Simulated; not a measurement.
# Hf: a two-dimensional strain map

This session takes Hf and sets out to strain the cell in the xy plane and along z independently.

Computed with an electronic-structure code (DFT r2SCAN, scalar-relativistic, plane waves, PAW, unless a step's input says otherwise).

**1. The system as given**

It takes space group Im-3m (No. 229, cubic). The conventional cell has a = 3.610 Å, b = 3.610 Å, c = 3.610 Å, α = 90.00°, β = 90.00°, γ = 90.00°. Hf (site symmetry m-3m) has 8 Hf at 3.13 Å in its first shell of neighbours.

As a file:

```xyz
1
Lattice="-1.8050 1.8050 1.8050 1.8050 -1.8050 1.8050 1.8050 1.8050 -1.8050" Properties=species:S:1:pos:R:3 pbc="T T T"
Hf    0.0000    0.0000    0.0000
```

No relaxation comes first: the listed cell is the starting point.

**2. The reference cell**

The reference gives a free energy of -15732.8399 eV, pressure -5.42 GPa, largest force 0.000 eV/Å and gap on the mesh none (metal). It was computed beforehand with the settings of the runs below.

**3. The scan: a two-dimensional strain map**

The cell is strained by p along both x and y and by q along z, with fractional coordinates fixed.

**4. At p = -0.030, q = -0.030**

The input, input.yaml:

```yaml
crystal:
  lattice:
    - [-1.75085, 1.75085, 1.75085]
    - [1.75085, -1.75085, 1.75085]
    - [1.75085, 1.75085, -1.75085]
  atoms:
    - { symbol: Hf, position: [0.0, 0.0, 0.0] }
basis:
  ecutwfc: 500
kpoints:
  mp_grid: { grid: [18, 18, 18] }
hamiltonian:
  xc: r2scan
scf:
  occupations: { method: gaussian, width: 0.15 }
output:
  forces: true
  stress: true
  eigenvalues: true
```

The run is started by

```
> dft run input.yaml --threads 1 --pin off --max-ram 2560MiB --backend cpu --events-out ev --progress --plain --runs-dir out
```

The program printed (excerpt; [...] marks lines left out):

```text
Warning: RAYON_NUM_THREADS=1 ignored (pool sized by the plan → 1); use --threads N
[...]
Pseudopotentials: kind: paw
Pseudopotential: Hf, paw, valence charge 26, recommended cutoff 500 eV (meta_gga), Hf.paw
Functional definition: r2SCAN
[...]
Crystal: 1 atoms, lattice volume = 21.469 Å³
Basis set: ecut = 500 eV, 555 PW (Γ), exchange–correlation on 96×96×96 points (64 copies of the dense FFT grid, shifted against one another)
Bands: 17, of which v1, the nominal top of the filled ones, is band 13 counted from 1 (12 counted from 0)
Symmetry: 48 space group operations
Space group: Im-3m (ITA 229), of the structure as read, at distance tolerance 2.8e-5 Å
k-points: 195 of 5832
[...]
SCF iter   1: F=—  HF=-15732.849207 eV  |F-HF|=—  |Δ(HF+E_count)|=         —  Δρ=6.56e-3  dr2=5.39e-3  dr2_τ=1.51e-2  ethr=1.77e-3  ⟨swp⟩=4.5  Hψ=13983  notcnv=0
[...]
SCF iter   7: F=-15732.856479 eV  HF=-15732.856479 eV  |F-HF|=6.07e-9  |Δ(HF+E_count)|=   2.05e-7  Δρ=1.17e-5  dr2=2.20e-8  dr2_τ=1.11e-9  ethr=3.85e-10  ⟨swp⟩=5.8  Hψ=15445  notcnv=0
[...]
SCF converged after 7 iterations
Free energy (F): -15732.856479 eV
[...]
E sigma→0 (E₀):  -15732.847087 eV
Entropy (-TS):   -0.018784 eV (-18.784 meV/atom)
Fermi energy:    20.371176 eV
[...]
--- Forces (eV/Å), atoms counted from 1 ---
  atom   1  Hf     0.00000000    -0.00000000     0.00000000
[...]
--- Stress (GPa, compression-positive) ---
        3.427053       0.000000       0.000000
        0.000000       3.427053      -0.000000
       -0.000000       0.000000       3.427053
  P = ⅓ Tr σ = 3.4271 GPa (34.271 kbar)
--- Band table (eV; the first three rows and the last of 195) ---
  k-point 0: bands = ["-42.8328", "-10.3949", "-10.3949", "-10.3949", "8.7480", "8.7480", "8.7480", "8.8371", "8.8371", "8.8371", "8.8689", "12.8590", "22.1482", "22.1482", "22.1482", "25.0994", "25.0994"]
[...]
```

Wall time 9.6 s (1 thread of Arm Neoverse V1, shared host); peak memory 0.41 GiB.

**5. At p = -0.030, q = 0.000**

Changes to input.yaml since step 4:

```diff
@@ -2,5 +2,5 @@
   lattice:
-    - [-1.75085, 1.75085, 1.75085]
-    - [1.75085, -1.75085, 1.75085]
-    - [1.75085, 1.75085, -1.75085]
+    - [-1.75085, 1.75085, 1.805]
+    - [1.75085, -1.75085, 1.805]
+    - [1.75085, 1.75085, -1.805]
   atoms:
```

The run is started by

```
> dft run input.yaml --threads 1 --pin off --max-ram 2560MiB --backend cpu --events-out ev --progress --plain --runs-dir out
```

The program printed (excerpt; [...] marks lines left out):

```text
[...]
SCF converged after 7 iterations
Free energy (F): -15732.865822 eV
[...]
E sigma→0 (E₀):  -15732.855305 eV
Entropy (-TS):   -0.021034 eV (-21.034 meV/atom)
Fermi energy:    19.704259 eV
[...]
--- Forces (eV/Å), atoms counted from 1 ---
  atom   1  Hf     0.00000000     0.00000000    -0.00000000
[...]
--- Stress (GPa, compression-positive) ---
       -0.265800       0.000000       0.000000
        0.000000      -0.265800       0.000000
        0.000000      -0.000000       1.251383
  P = ⅓ Tr σ = 0.2399 GPa (2.399 kbar)
--- Band table (eV; the first three rows and the last of 480) ---
  k-point 0: bands = ["-43.5940", "-11.1873", "-11.1850", "-11.1850", "7.9812", "7.9843", "7.9843", "8.0598", "8.0665", "8.0665", "8.0930", "12.2797", "21.3374", "21.3374", "21.7025", "24.0581", "24.5525"]
[...]
```

Wall time 25 s (1 thread of Arm Neoverse V1, shared host); peak memory 0.52 GiB.

**6. p = -0.030, q = 0.030**

Changes to input.yaml since step 5:

```diff
@@ -2,5 +2,5 @@
   lattice:
-    - [-1.75085, 1.75085, 1.805]
-    - [1.75085, -1.75085, 1.805]
-    - [1.75085, 1.75085, -1.805]
+    - [-1.75085, 1.75085, 1.85915]
+    - [1.75085, -1.75085, 1.85915]
+    - [1.75085, 1.75085, -1.85915]
   atoms:
```

The run is started by

```
> dft run input.yaml --threads 1 --pin off --max-ram 2560MiB --backend cpu --events-out ev --progress --plain --runs-dir out
```

The program printed (excerpt; [...] marks lines left out):

```text
Warning: RAYON_NUM_THREADS=1 ignored (pool sized by the plan → 1); use --threads N
[...]
Pseudopotentials: kind: paw
Pseudopotential: Hf, paw, valence charge 26, recommended cutoff 500 eV (meta_gga), Hf.paw
Functional definition: r2SCAN
[...]
Crystal: 1 atoms, lattice volume = 22.797 Å³
Basis set: ecut = 500 eV, 595 PW (Γ), exchange–correlation on 96×96×96 points (64 copies of the dense FFT grid, shifted against one another)
Bands: 17, of which v1, the nominal top of the filled ones, is band 13 counted from 1 (12 counted from 0)
Symmetry: 16 space group operations
Space group: I4/mmm (ITA 139), of the structure as read, at distance tolerance 2.8e-5 Å
k-points: 480 of 5832
[...]
SCF iter   1: F=—  HF=-15732.863842 eV  |F-HF|=—  |Δ(HF+E_count)|=         —  Δρ=6.99e-3  dr2=5.93e-3  dr2_τ=1.65e-2  ethr=1.77e-3  ⟨swp⟩=4.2  Hψ=33643  notcnv=0
[...]
SCF iter   7: F=-15732.867811 eV  HF=-15732.867811 eV  |F-HF|=2.36e-9  |Δ(HF+E_count)|=   5.16e-8  Δρ=5.01e-6  dr2=4.02e-9  dr2_τ=3.25e-10  ethr=2.62e-10  ⟨swp⟩=5.2  Hψ=32378  notcnv=0
[...]
SCF converged after 7 iterations
Free energy (F): -15732.867811 eV
[...]
E sigma→0 (E₀):  -15732.856400 eV
Entropy (-TS):   -0.022821 eV (-22.821 meV/atom)
Fermi energy:    19.082672 eV
[...]
--- Forces (eV/Å), atoms counted from 1 ---
  atom   1  Hf     0.00000000     0.00000000     0.00000000
[...]
--- Stress (GPa, compression-positive) ---
       -3.532783       0.000000       0.000000
        0.000000      -3.532783       0.000000
       -0.000000       0.000000      -0.239449
  P = ⅓ Tr σ = -2.4350 GPa (-24.350 kbar)
--- Band table (eV; the first three rows and the last of 480) ---
  k-point 0: bands = ["-44.3243", "-11.9424", "-11.9399", "-11.9399", "7.2478", "7.2525", "7.2525", "7.3164", "7.3287", "7.3287", "7.3502", "11.7369", "20.5907", "20.5907", "21.2752", "23.0750", "23.9893"]
[...]
```

It took 25 s on 1 thread of Arm Neoverse V1, shared host; peak memory 0.52 GiB.

**7. p = 0.000, q = -0.030**

The input, input.yaml:

```yaml
crystal:
  lattice:
    - [-1.805, 1.805, 1.75085]
    - [1.805, -1.805, 1.75085]
    - [1.805, 1.805, -1.75085]
  atoms:
    - { symbol: Hf, position: [0.0, 0.0, 0.0] }
basis:
  ecutwfc: 500
kpoints:
  mp_grid: { grid: [18, 18, 18] }
hamiltonian:
  xc: r2scan
scf:
  occupations: { method: gaussian, width: 0.15 }
output:
  forces: true
  stress: true
  eigenvalues: true
  write_density: true
  write_potential: true
  elf: true
  volumetric_format: npy
```

The run is started by

```
> dft run input.yaml --threads 1 --pin off --max-ram 2560MiB --backend cpu --events-out ev --progress --plain --runs-dir out
```

The program printed (excerpt; [...] marks lines left out):

```text
[...]
SCF converged after 7 iterations
Free energy (F): -15732.860858 eV
[...]
E sigma→0 (E₀):  -15732.849998 eV
Entropy (-TS):   -0.021720 eV (-21.720 meV/atom)
Fermi energy:    19.052500 eV
[...]
--- Forces (eV/Å), atoms counted from 1 ---
  atom   1  Hf     0.00000000     0.00000000     0.00000000
[...]
--- Stress (GPa, compression-positive) ---
       -2.011924       0.000000       0.000000
        0.000000      -2.011924       0.000000
        0.000000      -0.000000      -4.022513
  P = ⅓ Tr σ = -2.6821 GPa (-26.821 kbar)
--- Band table (eV; the first three rows and the last of 480) ---
  k-point 0: bands = ["-44.3422", "-11.9609", "-11.9609", "-11.9579", "7.2313", "7.2313", "7.2339", "7.3043", "7.3043", "7.3093", "7.3318", "11.7209", "20.5311", "20.9004", "20.9004", "23.2886", "23.7856"]
[...]
```

It took 32 s on 1 thread of Arm Neoverse V1, shared host; peak memory 0.51 GiB.

Axes a, b and c in the maps are those of this run's conventional cell (a, b, c = 3.610, 3.610, 3.502 Å).

Density in a lattice plane of the grid's cell (edges 3.61 and 3.50 Å, at 0.000 of the third edge), which holds Hf.

Ten even steps from ' ' (0.17 e/Å³) to '@' (35.53 e/Å³):
```
%%##++--..                              ..--++##
++++--::..                              ..::--++
--::::..                                  ..::::
....                                          ..
                                                
                                                
                                                
                                                
                                                
                                                
                                                
                                                
                                                
                                                
                                                
....                                          ..
--::::..                                  ..::::
++++--::..                              ..::--++
%%##++--..                              ..--++##
@@%%**==::                              ::==**%%
```
Columns run along the first of these edges and rows up along the second, over one cell in 24 and 20 even steps from the bottom left corner. Atoms in the plane (fractional): Hf at (0.00, 0.00).

ELF in the same plane.

Values, 12 rows by 12 columns:
```
0.82 0.83 0.74 0.34 0.13 0.36 0.54 0.36 0.13 0.34 0.74 0.83
0.81 0.75 0.51 0.20 0.18 0.44 0.58 0.44 0.17 0.20 0.52 0.75
0.45 0.37 0.21 0.17 0.32 0.53 0.60 0.53 0.32 0.17 0.21 0.37
0.14 0.14 0.17 0.33 0.50 0.57 0.58 0.57 0.50 0.33 0.17 0.14
0.28 0.33 0.43 0.54 0.58 0.56 0.54 0.56 0.58 0.54 0.43 0.33
0.46 0.50 0.58 0.62 0.60 0.55 0.51 0.55 0.60 0.62 0.58 0.50
0.28 0.33 0.43 0.54 0.58 0.56 0.54 0.56 0.58 0.54 0.43 0.33
0.14 0.14 0.17 0.33 0.50 0.57 0.58 0.57 0.50 0.33 0.17 0.14
0.45 0.37 0.21 0.17 0.32 0.53 0.60 0.53 0.32 0.17 0.21 0.37
0.81 0.75 0.52 0.20 0.17 0.44 0.58 0.44 0.18 0.20 0.51 0.75
0.82 0.83 0.74 0.34 0.13 0.36 0.54 0.36 0.13 0.34 0.74 0.83
0.76 0.82 0.80 0.41 0.12 0.32 0.51 0.32 0.12 0.41 0.80 0.82
```
Columns run along the first of these edges and rows up along the second, over one cell in 12 and 12 even steps from the bottom left corner. Atoms in the plane (fractional): Hf at (0.00, 0.00).

Both are smooth fields of the valence electrons: close to the nuclei they are not physical.

Maxima of ELF outside the ion cores: 0.63 between the atoms, 2.0 Å from Hf.

**8. At p = 0.000, q = 0.030**

The input, input.yaml:

```yaml
crystal:
  lattice:
    - [-1.805, 1.805, 1.85915]
    - [1.805, -1.805, 1.85915]
    - [1.805, 1.805, -1.85915]
  atoms:
    - { symbol: Hf, position: [0.0, 0.0, 0.0] }
basis:
  ecutwfc: 500
kpoints:
  mp_grid: { grid: [18, 18, 18] }
hamiltonian:
  xc: r2scan
scf:
  occupations: { method: gaussian, width: 0.15 }
output:
  forces: true
  stress: true
  eigenvalues: true
```

The run is started by

```
> dft run input.yaml --threads 1 --pin off --max-ram 2560MiB --backend cpu --events-out ev --progress --plain --runs-dir out
```

The program printed (excerpt; [...] marks lines left out):

```text
Warning: RAYON_NUM_THREADS=1 ignored (pool sized by the plan → 1); use --threads N
[...]
Pseudopotentials: kind: paw
Pseudopotential: Hf, paw, valence charge 26, recommended cutoff 500 eV (meta_gga), Hf.paw
Functional definition: r2SCAN
[...]
Crystal: 1 atoms, lattice volume = 24.229 Å³
Basis set: ecut = 500 eV, 611 PW (Γ), exchange–correlation on 96×96×96 points (64 copies of the dense FFT grid, shifted against one another)
Bands: 17, of which v1, the nominal top of the filled ones, is band 13 counted from 1 (12 counted from 0)
Symmetry: 16 space group operations
Space group: I4/mmm (ITA 139), of the structure as read, at distance tolerance 2.9e-5 Å
k-points: 480 of 5832
[...]
SCF iter   1: F=—  HF=-15732.813478 eV  |F-HF|=—  |Δ(HF+E_count)|=         —  Δρ=7.31e-3  dr2=6.72e-3  dr2_τ=1.83e-2  ethr=1.77e-3  ⟨swp⟩=4.2  Hψ=33391  notcnv=0
[...]
SCF iter   7: F=-15732.813668 eV  HF=-15732.813668 eV  |F-HF|=2.67e-9  |Δ(HF+E_count)|=   1.56e-7  Δρ=6.51e-6  dr2=8.41e-9  dr2_τ=6.08e-10  ethr=7.80e-11  ⟨swp⟩=4.7  Hψ=31610  notcnv=0
[...]
SCF converged after 7 iterations
Free energy (F): -15732.813668 eV
[...]
E sigma→0 (E₀):  -15732.801640 eV
Entropy (-TS):   -0.024057 eV (-24.057 meV/atom)
Fermi energy:    17.816306 eV
[...]
--- Forces (eV/Å), atoms counted from 1 ---
  atom   1  Hf    -0.00000000     0.00000000     0.00000000
[...]
--- Stress (GPa, compression-positive) ---
       -8.310909      -0.000000      -0.000000
       -0.000000      -8.310909       0.000000
       -0.000000       0.000000      -6.449079
  P = ⅓ Tr σ = -7.6903 GPa (-76.903 kbar)
--- Band table (eV; the first three rows and the last of 480) ---
  k-point 0: bands = ["-45.7746", "-13.4351", "-13.4340", "-13.4340", "5.7947", "5.7961", "5.7961", "5.8537", "5.8583", "5.8583", "5.8779", "10.6763", "19.3707", "19.3707", "19.6946", "21.8596", "22.2886"]
[...]
```

It took 25 s on 1 thread of Arm Neoverse V1, shared host; peak memory 0.53 GiB.

**9. Point p = 0.030, q = -0.030**

Changes to input.yaml since step 8:

```diff
@@ -2,5 +2,5 @@
   lattice:
-    - [-1.805, 1.805, 1.85915]
-    - [1.805, -1.805, 1.85915]
-    - [1.805, 1.805, -1.85915]
+    - [-1.85915, 1.85915, 1.75085]
+    - [1.85915, -1.85915, 1.75085]
+    - [1.85915, 1.85915, -1.75085]
   atoms:
```

The run is started by

```
> dft run input.yaml --threads 1 --pin off --max-ram 2560MiB --backend cpu --events-out ev --progress --plain --runs-dir out
```

The program printed (excerpt; [...] marks lines left out):

```text
[...]
SCF converged after 7 iterations
Free energy (F): -15732.823820 eV
[...]
E sigma→0 (E₀):  -15732.812420 eV
Entropy (-TS):   -0.022800 eV (-22.800 meV/atom)
Fermi energy:    17.841388 eV
[...]
--- Forces (eV/Å), atoms counted from 1 ---
  atom   1  Hf     0.00000000     0.00000000    -0.00000000
[...]
--- Stress (GPa, compression-positive) ---
       -6.498797      -0.000000       0.000000
       -0.000000      -6.498797       0.000000
        0.000000      -0.000000      -9.830035
  P = ⅓ Tr σ = -7.6092 GPa (-76.092 kbar)
--- Band table (eV; the first three rows and the last of 480) ---
  k-point 0: bands = ["-45.7529", "-13.4143", "-13.4143", "-13.4067", "5.8162", "5.8162", "5.8197", "5.8761", "5.8761", "5.8837", "5.8997", "10.6908", "19.0554", "19.7507", "19.7507", "21.6140", "22.5346"]
[...]
```

Run time: 25 s. Hardware: 1 thread of Arm Neoverse V1, shared host; peak memory 0.53 GiB.

**10. Point p = 0.030, q = 0.000**

Changes to input.yaml since step 9:

```diff
@@ -2,5 +2,5 @@
   lattice:
-    - [-1.85915, 1.85915, 1.75085]
-    - [1.85915, -1.85915, 1.75085]
-    - [1.85915, 1.85915, -1.75085]
+    - [-1.85915, 1.85915, 1.805]
+    - [1.85915, -1.85915, 1.805]
+    - [1.85915, 1.85915, -1.805]
   atoms:
```

The run is started by

```
> dft run input.yaml --threads 1 --pin off --max-ram 2560MiB --backend cpu --events-out ev --progress --plain --runs-dir out
```

The program printed (excerpt; [...] marks lines left out):

```text
[...]
SCF converged after 7 iterations
Free energy (F): -15732.774120 eV
[...]
E sigma→0 (E₀):  -15732.761818 eV
Entropy (-TS):   -0.024603 eV (-24.603 meV/atom)
Fermi energy:    17.231758 eV
[...]
--- Forces (eV/Å), atoms counted from 1 ---
  atom   1  Hf     0.00000000     0.00000000     0.00000000
[...]
--- Stress (GPa, compression-positive) ---
       -9.119710      -0.000000      -0.000000
       -0.000000      -9.119710       0.000000
       -0.000000       0.000000     -11.238529
  P = ⅓ Tr σ = -9.8260 GPa (-98.260 kbar)
--- Band table (eV; the first three rows and the last of 480) ---
  k-point 0: bands = ["-46.4603", "-14.1373", "-14.1373", "-14.1358", "5.1081", "5.1081", "5.1092", "5.1632", "5.1632", "5.1663", "5.1833", "10.1879", "18.6425", "18.9697", "18.9697", "21.1622", "21.5933"]
[...]
```

Wall time 25 s (1 thread of Arm Neoverse V1, shared host); peak memory 0.53 GiB.

**11. p = 0.030, q = 0.030**

Changes to input.yaml since step 10:

```diff
@@ -2,5 +2,5 @@
   lattice:
-    - [-1.85915, 1.85915, 1.805]
-    - [1.85915, -1.85915, 1.805]
-    - [1.85915, 1.85915, -1.805]
+    - [-1.85915, 1.85915, 1.85915]
+    - [1.85915, -1.85915, 1.85915]
+    - [1.85915, 1.85915, -1.85915]
   atoms:
```

The run is started by

```
> dft run input.yaml --threads 1 --pin off --max-ram 2560MiB --backend cpu --events-out ev --progress --plain --runs-dir out
```

The program printed (excerpt; [...] marks lines left out):

```text
[...]
SCF converged after 7 iterations
Free energy (F): -15732.720187 eV
[...]
E sigma→0 (E₀):  -15732.707052 eV
Entropy (-TS):   -0.026269 eV (-26.269 meV/atom)
Fermi energy:    16.659622 eV
[...]
--- Forces (eV/Å), atoms counted from 1 ---
  atom   1  Hf    -0.00000000     0.00000000    -0.00000000
[...]
--- Stress (GPa, compression-positive) ---
      -11.762118      -0.000000      -0.000000
        0.000000     -11.762118       0.000000
        0.000000       0.000000     -11.762118
  P = ⅓ Tr σ = -11.7621 GPa (-117.621 kbar)
--- Band table (eV; the first three rows and the last of 195) ---
  k-point 0: bands = ["-47.1319", "-14.8231", "-14.8231", "-14.8231", "4.4358", "4.4358", "4.4358", "4.4864", "4.4864", "4.4864", "4.5038", "9.7160", "18.2503", "18.2503", "18.2503", "20.7041", "20.7041"]
[...]
```

Run time: 11 s. Hardware: 1 thread of Arm Neoverse V1, shared host; peak memory 0.42 GiB.

**12. Point p = -0.030, q = -0.015**

Changes to input.yaml since step 11:

```diff
@@ -2,5 +2,5 @@
   lattice:
-    - [-1.85915, 1.85915, 1.85915]
-    - [1.85915, -1.85915, 1.85915]
-    - [1.85915, 1.85915, -1.85915]
+    - [-1.75085, 1.75085, 1.777925]
+    - [1.75085, -1.75085, 1.777925]
+    - [1.75085, 1.75085, -1.777925]
   atoms:
```

The run is started by

```
> dft run input.yaml --threads 1 --pin off --max-ram 2560MiB --backend cpu --events-out ev --progress --plain --runs-dir out
```

The program printed (excerpt; [...] marks lines left out):

```text
Warning: RAYON_NUM_THREADS=1 ignored (pool sized by the plan → 1); use --threads N
[...]
Pseudopotentials: kind: paw
Pseudopotential: Hf, paw, valence charge 26, recommended cutoff 500 eV (meta_gga), Hf.paw
Functional definition: r2SCAN
[...]
Crystal: 1 atoms, lattice volume = 21.801 Å³
Basis set: ecut = 500 eV, 555 PW (Γ), exchange–correlation on 96×96×96 points (64 copies of the dense FFT grid, shifted against one another)
Bands: 17, of which v1, the nominal top of the filled ones, is band 13 counted from 1 (12 counted from 0)
Symmetry: 16 space group operations
Space group: I4/mmm (ITA 139), of the structure as read, at distance tolerance 2.8e-5 Å
k-points: 480 of 5832
[...]
SCF iter   1: F=—  HF=-15732.856065 eV  |F-HF|=—  |Δ(HF+E_count)|=         —  Δρ=6.60e-3  dr2=5.45e-3  dr2_τ=1.53e-2  ethr=1.77e-3  ⟨swp⟩=4.4  Hψ=34153  notcnv=0
[...]
SCF iter   7: F=-15732.862276 eV  HF=-15732.862276 eV  |F-HF|=5.72e-9  |Δ(HF+E_count)|=   1.21e-7  Δρ=1.05e-5  dr2=1.81e-8  dr2_τ=9.41e-10  ethr=3.85e-10  ⟨swp⟩=5.8  Hψ=37773  notcnv=0
[...]
SCF converged after 7 iterations
Free energy (F): -15732.862276 eV
[...]
E sigma→0 (E₀):  -15732.852435 eV
Entropy (-TS):   -0.019681 eV (-19.681 meV/atom)
Fermi energy:    20.031613 eV
[...]
--- Forces (eV/Å), atoms counted from 1 ---
  atom   1  Hf     0.00000000     0.00000000     0.00000000
[...]
--- Stress (GPa, compression-positive) ---
        1.534562       0.000000       0.000000
        0.000000       1.534562       0.000000
        0.000000       0.000000       2.211360
  P = ⅓ Tr σ = 1.7602 GPa (17.602 kbar)
--- Band table (eV; the first three rows and the last of 480) ---
  k-point 0: bands = ["-43.2175", "-10.7961", "-10.7945", "-10.7945", "8.3602", "8.3620", "8.3620", "8.4440", "8.4475", "8.4475", "8.4766", "12.5645", "21.7344", "21.7344", "21.9228", "24.5712", "24.8279"]
[...]
```

It took 25 s on 1 thread of Arm Neoverse V1, shared host; peak memory 0.51 GiB.

**13. p = -0.030, q = 0.015**

Changes to input.yaml since step 12:

```diff
@@ -2,5 +2,5 @@
   lattice:
-    - [-1.75085, 1.75085, 1.777925]
-    - [1.75085, -1.75085, 1.777925]
-    - [1.75085, 1.75085, -1.777925]
+    - [-1.75085, 1.75085, 1.832075]
+    - [1.75085, -1.75085, 1.832075]
+    - [1.75085, 1.75085, -1.832075]
   atoms:
```

The run is started by

```
> dft run input.yaml --threads 1 --pin off --max-ram 2560MiB --backend cpu --events-out ev --progress --plain --runs-dir out
```

The program printed (excerpt; [...] marks lines left out):

```text
[...]
SCF converged after 7 iterations
Free energy (F): -15732.867582 eV
[...]
E sigma→0 (E₀):  -15732.856513 eV
Entropy (-TS):   -0.022138 eV (-22.138 meV/atom)
Fermi energy:    19.388374 eV
[...]
--- Forces (eV/Å), atoms counted from 1 ---
  atom   1  Hf     0.00000000     0.00000000     0.00000000
[...]
--- Stress (GPa, compression-positive) ---
       -1.955080       0.000000      -0.000000
        0.000000      -1.955080       0.000000
       -0.000000       0.000000       0.467920
  P = ⅓ Tr σ = -1.1474 GPa (-11.474 kbar)
--- Band table (eV; the first three rows and the last of 480) ---
  k-point 0: bands = ["-43.9630", "-11.5694", "-11.5668", "-11.5668", "7.6104", "7.6144", "7.6144", "7.6839", "7.6935", "7.6935", "7.7174", "12.0039", "20.9564", "20.9564", "21.4867", "23.5594", "24.2730"]
[...]
```

It took 33 s on 1 thread of Arm Neoverse V1, shared host; peak memory 0.52 GiB.

(Continued in part 2 of 2.)
